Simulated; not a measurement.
# TiO2: stress in a strained cell

TiO2 is deformed so: equal xy, yz and zx engineering shear strains of +2 %. What stress and forces result, by LAPW, PAW and all-electron datasets made for the crystal?

Computed with an electronic-structure code (DFT LDA, scalar-relativistic, unless a step's input says otherwise).

**1. The structure to begin with**

The structure is tetragonal, space group P4_2/mnm (No. 136). The conventional cell has a = 4.594 Å, b = 4.594 Å, c = 2.959 Å, α = 90.00°, β = 90.00°, γ = 90.00°. Ti (site symmetry mmm) has 6 O at 1.94 to 1.99 Å as nearest neighbours. O (site symmetry m2m) has 3 Ti at 1.94 to 1.99 Å as nearest neighbours.

Coordinates:

```
Ti O
1.0
     4.59400    0.00000    0.00000
     0.00000    4.59400    0.00000
     0.00000    0.00000    2.95900
Ti O
2 4
Direct
  0.00000 0.00000 0.00000
  0.50000 0.50000 0.50000
  0.30600 0.30600 0.00000
  0.19400 0.80600 0.50000
  0.69400 0.69400 0.00000
  0.80600 0.19400 0.50000
```

Atoms are numbered in the order of the input: Ti1, Ti2, O3, O4, O5, O6.

**2. The deformed structure**

Space group P4_2/mnm before, C2/m after.

**3. LAPW, all electrons**

Contents of input.yaml:

```yaml
crystal:
  lattice:
    - [4.594, 0.04594, 0.04594]
    - [0.04594, 4.594, 0.04594]
    - [0.02959, 0.02959, 2.959]
  atoms:
    - { symbol: Ti, position: [0.0, 0.0, 0.0] }
    - { symbol: Ti, position: [0.5, 0.5, 0.5] }
    - { symbol: O, position: [0.306, 0.306, 0.0] }
    - { symbol: O, position: [0.194, 0.806, 0.5] }
    - { symbol: O, position: [0.694, 0.694, 0.0] }
    - { symbol: O, position: [0.806, 0.194, 0.5] }
kpoints:
  mp_grid: { grid: [7, 7, 10] }
  band_path:
    path:
      - [0.0, 0.0, 0.0]
      - [0.4903402537, -0.4903402537, 0.0]
      - [-0.4903402537, -0.5096597463, 0.0]
      - [-0.5, -0.5, 0.0]
      - [0.0, 0.0, 0.0]
      - [-0.5, -0.5, -0.5]
      - [-0.4753429999, -0.5246570001, -0.5]
      - [0.4753429999, -0.4753429999, -0.5]
      - [0.0, 0.0, -0.5]
    npoints: 5
scf:
  occupations: { method: fermi_dirac, width: 0.05 }
hamiltonian:
  xc: lda
  pseudopotentials: { kind: all_electron, lapw: { basis_error: 0.0005 } }
output:
  forces: true
  stress: true
  eigenvalues: true
```

Command:

```sh
$ dft run input.yaml --threads 2 --pin off --max-ram 8192MiB --backend cpu --events-out ev --progress --plain --runs-dir out
```

The log of the run (excerpt; [...] marks lines left out):

```text
LAPW: plane waves up to 10.903 Å⁻¹, error target 5.0e-4 eV per atom; small_component_spin mean_spin; O in spheres of 0.897 Å, 8 of its electrons in bands, Dirac shells []; Ti in spheres of 1.028 Å, 20 of its electrons in bands, Dirac shells []
[...]
Pseudopotentials: kind: all_electron
Pseudopotential: Ti, LAPW, valence charge 20, Koelling and Harmon's equation, gaussian nucleus
Pseudopotential: O, LAPW, valence charge 8, Koelling and Harmon's equation, gaussian nucleus
Functional definition: SPW92
[...]
Crystal: 6 atoms, lattice volume = 62.431 Å³
Basis set: ecut = 452.89088842035704 eV, 1355 PW (Γ), exchange–correlation at level 2
Bands: 44, of which v1, the nominal top of the filled ones, is band 36 counted from 1 (35 counted from 0)
Symmetry: 4 space group operations
Space group: C2/m (ITA 12), of the structure as read, at distance tolerance 4.0e-5 Å
k-points: 144 of 490
[...]
SCF iter   1: F=—  HF=-54531.128880 eV  |F-HF|=—  |Δ(HF+E_count)|=         —  Δρ=1.71e-1  dr2=1.94e1  ethr=2.69e-2  ⟨swp⟩=2.0  Hψ=41394  notcnv=0
[...]
the basis was enlarged: its passes take 417.8 KiB over the memory plan, 2 of 2 planned eigensolver slots
[...]
SCF iter  13: F=-54521.803603 eV  HF=-54521.803603 eV  |F-HF|=6.13e-9  |Δ(HF+E_count)|=   3.86e-8  Δρ=5.38e-6  dr2=2.03e-8  ethr=2.67e-10  ⟨swp⟩=2.0  Hψ=19440  notcnv=0
[...]
NSCF: frozen V_eff on 41 k-points
SCF converged after 13 iterations
Free energy (F): -54521.803603 eV
[...]
E sigma→0 (E₀):  -54521.803603 eV
Fermi energy:    9.910347 eV
[...]
--- Forces (eV/Å), atoms counted from 1 ---
  atom   1  Ti     0.00000000    -0.00000000     0.00000000
  atom   2  Ti    -0.00000000    -0.00000000     0.00000000
  atom   3  O     -0.09547613    -0.09547613     0.17683461
  atom   4  O      0.05209233    -0.05209233    -0.00000000
  atom   5  O      0.09547613     0.09547613    -0.17683461
  atom   6  O     -0.05209233     0.05209233     0.00000000
[...]
--- Stress (GPa, compression-positive) ---
       -6.353520      -4.269953      -2.781856
       -4.269953      -6.353520      -2.781856
       -2.781856      -2.781856      -9.519157
  P = ⅓ Tr σ = -7.4087 GPa (-74.087 kbar)
--- Band table (eV; the first three rows and the last of 144) ---
[...]
```

Run time: 81 s. Hardware: 2 threads of Intel Xeon 6975P-C (Granite Rapids), shared host; peak memory 1.6 GiB.

Read from it: pressure -7.41 GPa; gap 1.85 eV, direct at Γ; largest force 0.222 eV/Å.

**4. PAW with frozen cores**

Contents of input.yaml:

```yaml
crystal:
  lattice:
    - [4.594, 0.04594, 0.04594]
    - [0.04594, 4.594, 0.04594]
    - [0.02959, 0.02959, 2.959]
  atoms:
    - { symbol: Ti, position: [0.0, 0.0, 0.0] }
    - { symbol: Ti, position: [0.5, 0.5, 0.5] }
    - { symbol: O, position: [0.306, 0.306, 0.0] }
    - { symbol: O, position: [0.194, 0.806, 0.5] }
    - { symbol: O, position: [0.694, 0.694, 0.0] }
    - { symbol: O, position: [0.806, 0.194, 0.5] }
kpoints:
  mp_grid: { grid: [7, 7, 10] }
scf:
  occupations: { method: fermi_dirac, width: 0.05 }
hamiltonian:
  xc: lda
  pseudopotentials: { kind: paw }
output:
  forces: true
  stress: true
  eigenvalues: true
  efg: { contact_densities: true }
  write_density: true
  write_potential: true
  elf: true
  volumetric_format: npy
```

Command:

```sh
$ dft run input.yaml --threads 2 --pin off --max-ram 8192MiB --backend cpu --events-out ev --progress --plain --runs-dir out
```

The log of the run:

```text
Engine: dft
Pseudopotentials: kind: paw
Pseudopotential: Ti, paw, valence charge 12, recommended cutoff 420 eV (normal)
Pseudopotential: O, paw, valence charge 6, recommended cutoff 420 eV (normal)
Functional definition: SPW92
  exchange = slater_x
  correlation = pw_c
Crystal: 6 atoms, lattice volume = 62.431 Å³
Basis set: ecut = 420 eV, 1203 PW (Γ)
Bands: 30, of which v1, the nominal top of the filled ones, is band 24 counted from 1 (23 counted from 0)
Symmetry: 4 space group operations
Space group: C2/m (ITA 12), of the structure as read, at distance tolerance 4.0e-5 Å
k-points: 144 of 490
Non-local potential: Ti, projectors of the file, l = 0: 3, l = 1: 2, l = 2: 3, l = 3: 1
Non-local potential: O, projectors of the file, l = 0: 2, l = 1: 2, l = 2: 1
PAW form: soft (Blöchl's): semilocal exchange-correlation on the pseudo side does not see the compensation charge
PAW frozen core: Ti, regenerated for the run's functional, and the local potential with it (the file was generated under x = pbe(κ = 0.804, μ = 0.2195149727645171), c = pbe(β = 0.06672455060314922))
PAW frozen core: O, regenerated for the run's functional, and the local potential with it (the file was generated under x = pbe(κ = 0.804, μ = 0.2195149727645171), c = pbe(β = 0.06672455060314922))
PAW one-centre angular grid: Ti, 590 points (default); XC on 64 Gauss nodes
PAW one-centre angular grid: O, 110 points (default); XC on 64 Gauss nodes
Initial density: superposition of atomic densities (neutral atoms: chi_scale 0, normalization atom), corrected by the library's trained network
Initial wavefunctions: pseudopotential atomic-orbital guess
Functional: x = slater, c = lda
SCF iter   1: F=—  HF=-7130.366171 eV  |F-HF|=—  |Δ(HF+E_count)|=         —  Δρ=2.33e-2  dr2=3.22e-1  ethr=1.77e-3  ⟨swp⟩=5.1  Hψ=17308  notcnv=0
preconditioner: auto → Resta (q_TF=auto, 2.611 Å⁻¹)  ε∞=9.4  [insulator: Δε(μ)=1.602 eV  Ē_g=9.181 eV  σ=0.050 eV  W_gap=1.00  n_scr=18 (ndim 8)  ℏωp=26.6 eV  f_vac=0.018  D(μ)=0.00/eV (n_scr^D=0)  ε∞_Penn≈9.4]
SCF iter   2: F=—  HF=-7130.317286 eV  |F-HF|=—  |Δ(HF+E_count)|=   4.89e-2  Δρ=1.26e-2  dr2=7.84e-2  ethr=6.71e-4  ⟨swp⟩=2.1  Hψ=7740  notcnv=0  defer=138
SCF iter   3: F=—  HF=-7130.303024 eV  |F-HF|=—  |Δ(HF+E_count)|=   1.43e-2  Δρ=3.78e-3  dr2=6.19e-3  ethr=1.63e-4  ⟨swp⟩=2.0  Hψ=6629  notcnv=0  defer=138
SCF iter   4: F=—  HF=-7130.301346 eV  |F-HF|=—  |Δ(HF+E_count)|=   1.68e-3  Δρ=7.94e-4  dr2=3.10e-4  ethr=1.29e-5  ⟨swp⟩=2.0  Hψ=7933  notcnv=0  defer=138
SCF iter   5: F=—  HF=-7130.301315 eV  |F-HF|=—  |Δ(HF+E_count)|=   3.06e-5  Δρ=1.82e-4  dr2=2.14e-5  ethr=6.45e-7  ⟨swp⟩=2.2  Hψ=5964  notcnv=0  defer=138
SCF iter   6: F=—  HF=-7130.301315 eV  |F-HF|=—  |Δ(HF+E_count)|=   7.51e-7  Δρ=1.41e-4  dr2=1.10e-5  ethr=4.47e-8  ⟨swp⟩=2.0  Hψ=6470  notcnv=0  defer=138
SCF iter   7: F=—  HF=-7130.301313 eV  |F-HF|=—  |Δ(HF+E_count)|=   1.59e-6  Δρ=4.54e-5  dr2=1.20e-6  ethr=2.30e-8  ⟨swp⟩=2.0  Hψ=5973  notcnv=0  defer=138
SCF iter   8: F=-7130.301313 eV  HF=-7130.301313 eV  |F-HF|=2.42e-8  |Δ(HF+E_count)|=   1.97e-7  Δρ=9.27e-6  dr2=6.42e-8  ethr=2.08e-10  ⟨swp⟩=9.7  Hψ=28952  notcnv=0
SCF 1 converged in 8 iterations: F = -7130.301313 eV  dr2 = 6.42e-8
SCF converged after 8 iterations
Free energy (F): -7130.301313 eV
Harris-Foulkes:  -7130.301313 eV  (|F-HF|=2.42e-8)
Internal energy: -7130.301313 eV  (E = F + TS)
E sigma→0 (E₀):  -7130.301313 eV
Fermi energy:    9.635509 eV
--- Per-component energies (eV) ---
  E_band       = -401.237884
  E_kinetic    = 1240.259849
  E_local      = -3094.781996  (includes V_loc(G=0)·N_el)
  E_nonlocal   = 211.666417
  E_hartree    = 1170.515749
  E_xc         = -484.989024
  E_vxc        = -618.381477  (∫ρ·V_xc dr)
  E_paw        = -2580.505697  (= ΣΔE_a)
  E_vpaw       = -481.046539  (= ΣTr[D̂ρ^β])
  E_aug_tail   = 0.010271  (compensation charges beyond the density's cutoff)
  E_ewald      = -3593.516468
  E_core_change = 1.039587  (= ΣΔE_core)
  E_smearing   = -0.000000  (= −TS)
  E_closure    = 0.000000  (closes the sum)
  Σ components = -7130.301313   (vs F -7130.301313, Δ=0.00e0)
--- Forces (eV/Å), atoms counted from 1 ---
  atom   1  Ti     0.00000000    -0.00000000    -0.00000000
  atom   2  Ti     0.00000000     0.00000000     0.00000000
  atom   3  O     -0.09153249    -0.09153249     0.17372617
  atom   4  O      0.04797362    -0.04797362     0.00000000
  atom   5  O      0.09153249     0.09153249    -0.17372617
  atom   6  O     -0.04797362     0.04797362    -0.00000000
  max |Σ_I F_I| component: 3.12e-17 eV/Å
--- Stress (GPa, compression-positive) ---
       -6.539362      -4.259121      -2.774761
       -4.259121      -6.539362      -2.774761
       -2.774760      -2.774760      -9.802538
  P = ⅓ Tr σ = -7.6271 GPa (-76.271 kbar)
--- PAW observables at the nuclei: V_zz in 10²¹ V/m², potentials from the cell's mean, atoms counted from 1 ---
  atom   1  Ti V_zz =    -3.299843   η = 0.8482   by run symmetry: allowed
            electrostatic potential = -2526.825986 V   contact ρ = 56426.245462 e/Å³
  atom   2  Ti V_zz =    -3.266944   η = 0.4465   by run symmetry: allowed
            electrostatic potential = -2526.929590 V   contact ρ = 56426.366802 e/Å³
  atom   3  O  V_zz =    +2.549338   η = 0.6323   by run symmetry: allowed
            electrostatic potential = -624.270206 V   contact ρ = 2125.268427 e/Å³
  atom   4  O  V_zz =    +1.791176   η = 0.8717   by run symmetry: allowed
            electrostatic potential = -624.203877 V   contact ρ = 2125.243614 e/Å³
  atom   5  O  V_zz =    +2.549338   η = 0.6323   by run symmetry: allowed
            electrostatic potential = -624.270206 V   contact ρ = 2125.268427 e/Å³
  atom   6  O  V_zz =    +1.791176   η = 0.8717   by run symmetry: allowed
            electrostatic potential = -624.203877 V   contact ρ = 2125.243614 e/Å³
--- Band table (eV; the first three rows and the last of 144) ---
  k-point 0: bands = ["-47.5161", "-47.4267", "-24.1648", "-24.0890", "-23.9536", "-23.9423", "-23.9405", "-23.8499", "-9.1984", "-7.9569", "-7.2292", "-7.1112", "2.8779", "3.3883", "3.7414", "4.7261", "5.0336", "6.1027", "6.2535", "6.7698", "8.0429", "8.3119", "8.3556", "8.7396", "10.5924", "10.9020", "11.1376", "11.1858", "11.2513", "13.1747"]
  k-point 1: bands = ["-47.5118", "-47.4227", "-24.1523", "-24.0793", "-24.0010", "-23.9391", "-23.9391", "-23.8960", "-9.0875", "-7.8926", "-7.2858", "-7.1618", "3.0248", "3.5047", "3.8580", "4.6332", "4.8856", "6.3322", "6.4537", "6.4563", "7.6180", "8.0983", "8.1415", "8.6990", "10.8552", "11.0078", "11.0633", "11.3245", "11.3842", "13.2573"]
  k-point 2: bands = ["-47.5006", "-47.4122", "-24.1244", "-24.1182", "-24.0545", "-24.0152", "-23.9365", "-23.9282", "-8.7848", "-7.7344", "-7.4332", "-7.2930", "3.4253", "3.8151", "4.2030", "4.5255", "4.7091", "5.7554", "6.7158", "6.7389", "6.8428", "7.5884", "7.6099", "8.4967", "10.9385", "11.1945", "11.3387", "11.6617", "11.7087", "13.0153"]
  k-point 143: bands = ["-47.4710", "-47.3846", "-24.4357", "-24.3189", "-24.0088", "-23.9876", "-23.9498", "-23.9026", "-7.9757", "-7.7538", "-7.5321", "-7.4158", "3.7506", "3.9810", "4.1932", "4.3416", "5.1305", "5.3234", "6.0356", "6.0657", "7.3176", "7.5390", "8.0142", "8.0567", "11.1313", "11.2144", "11.8420", "11.9610", "11.9930", "12.2049"]
```

Run time: 6.3 s. Hardware: 2 threads of Intel Xeon 6975P-C (Granite Rapids), shared host; peak memory 0.57 GiB.

Read from it: pressure -7.63 GPa; gap on the k mesh 1.85 eV; largest force 0.217 eV/Å; Vzz Ti1 -3.30 (η = 0.85), Ti2 -3.27 (η = 0.45), O3 2.55 (η = 0.63), O4 1.79 (η = 0.87) (10²¹ V/m²).

The fields are shown in the conventional cell of this run's space group, carried over from its grid by interpolation.

Density in a lattice plane of the grid's cell (edges 6.56 and 6.43 Å, at 0.000 of the third edge), which holds Ti and O.

Values in e/Å³, 12 rows by 12 columns:
```
4.59 1.39 0.36 1.57 2.29 0.54 0.16 0.54 2.29 1.57 0.36 1.39
0.23 0.13 0.09 0.17 0.21 0.12 0.08 0.12 0.21 0.17 0.09 0.13
0.09 0.07 0.04 0.04 0.04 0.07 0.09 0.07 0.04 0.04 0.04 0.07
0.08 0.12 0.21 0.17 0.09 0.13 0.23 0.13 0.09 0.17 0.21 0.12
0.16 0.54 2.29 1.57 0.36 1.39 4.59 1.39 0.36 1.57 2.29 0.54
0.25 1.23 6.79 4.90 0.75 4.55 9.99 4.55 0.75 4.90 6.79 1.23
0.16 0.54 2.29 1.57 0.36 1.39 4.59 1.39 0.36 1.57 2.29 0.54
0.08 0.12 0.21 0.17 0.09 0.13 0.23 0.13 0.09 0.17 0.21 0.12
0.09 0.07 0.04 0.04 0.04 0.07 0.09 0.07 0.04 0.04 0.04 0.07
0.23 0.13 0.09 0.17 0.21 0.12 0.08 0.12 0.21 0.17 0.09 0.13
4.59 1.39 0.36 1.57 2.29 0.54 0.16 0.54 2.29 1.57 0.36 1.39
9.99 4.55 0.75 4.90 6.79 1.23 0.25 1.23 6.79 4.90 0.75 4.55
```
Columns run along the first of these edges and rows up along the second, over one cell in 12 and 12 even steps from the bottom left corner. Atoms in the plane (fractional): Ti at (0.00, 0.00), Ti at (0.50, 0.50), O at (0.31, 1.00), O at (0.81, 0.50), O at (0.19, 0.50), O at (0.69, 1.00).

ELF in the same plane.

Ten even steps from '0' (0.00) to '9' (0.81):
```
467249988984148988994276
763038999962126999983036
110014677521012577641001
000000121000000012100000
000000000000000000000000
000012100000000000121000
012577641001110014677521
126999983036763038999962
148988994276467249988984
149943894373037349834994
148988994276467249988984
126999983036763038999962
012577641001110014677521
000012100000000000121000
000000000000000000000000
000000121000000012100000
110014677521012577641001
763038999962126999983036
467249988984148988994276
037349834994149943894373
```
Columns run along the first of these edges and rows up along the second, over one cell in 24 and 20 even steps from the bottom left corner. Atoms in the plane (fractional): Ti at (0.00, 0.00), Ti at (0.50, 0.50), O at (0.31, 1.00), O at (0.81, 0.50), O at (0.19, 0.50), O at (0.69, 1.00).

Both are smooth fields of the valence electrons: close to the nuclei they are not physical.

Outside the cores ELF peaks at 0.83 in the shell around O, 0.6 Å from O.

[end of part 1 of 2]
